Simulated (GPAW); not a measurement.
BiTe:

```
Bi Te
1.0
     0.00000    3.23500    3.23500
     3.23500    0.00000    3.23500
     3.23500    3.23500    0.00000
Bi Te
1 1
Direct
  0.00000 0.00000 0.00000
  0.50000 0.50000 0.50000
```

| Item | Value |
| --- | --- |
| Program | GPAW 26.7.0 |
| Task | relaxation of cell and atoms |
| Functional | PBEsol |
| Dispersion | D3 |
| Potentials or basis | PAW data sets generated in the run's folder for this functional |
| Cutoff | 600 eV |
| Basis | pw |
| k mesh | 7 × 7 × 7 |
| Occupations | fermi-dirac, width 0.05 eV |
| Spin | no spin polarisation |

At the start: pressure -2.8 GPa; volume 33.86 Å³/atom.

Question: Where does the relaxation end?

Answer: Over 4 steps the energy falls by 16.7 meV/atom and the volume is 32.03 Å³/atom (-5.4 %); space group Fm-3m (No. 225, to 0.05 Å).

The path:
| step | energy change (eV) | largest force (eV/Å) | pressure (GPa) | volume (Å³) |
| --- | --- | --- | --- | --- |
| 1 | 0.0000 | 0.0000 | -2.83 | 67.71 |
| 2 | -0.0135 | 0.0000 | -2.24 | 66.85 |
| 3 | -0.0333 | 0.0000 | 0.17 | 63.87 |
| 4 | -0.0334 | 0.0000 | -0.01 | 64.06 |

Final structure:
```cif
data_structure
_symmetry_space_group_name_H-M 'P 1'
_symmetry_Int_Tables_number 1
_cell_length_a 4.4913
_cell_length_b 4.4913
_cell_length_c 4.4913
_cell_angle_alpha 60.000
_cell_angle_beta 60.000
_cell_angle_gamma 60.000
_cell_volume 64.06
loop_
_atom_site_label
_atom_site_type_symbol
_atom_site_fract_x
_atom_site_fract_y
_atom_site_fract_z
_atom_site_occupancy
Bi1 Bi 0.00000 0.00000 0.00000 1
Te1 Te 0.50000 0.50000 0.50000 1
```

Caveat: the real-space grid changes only in steps as the cell moves; pairwise dispersion overbinds metals, which lowers pressure and volume.

Timing: the PBEsol+D3 cell relaxation behind this (2 atoms in its input) took 94 s of wall time on one thread of Intel Xeon Platinum 8259CL (Skylake/Cascade Lake). The host was shared with other jobs.
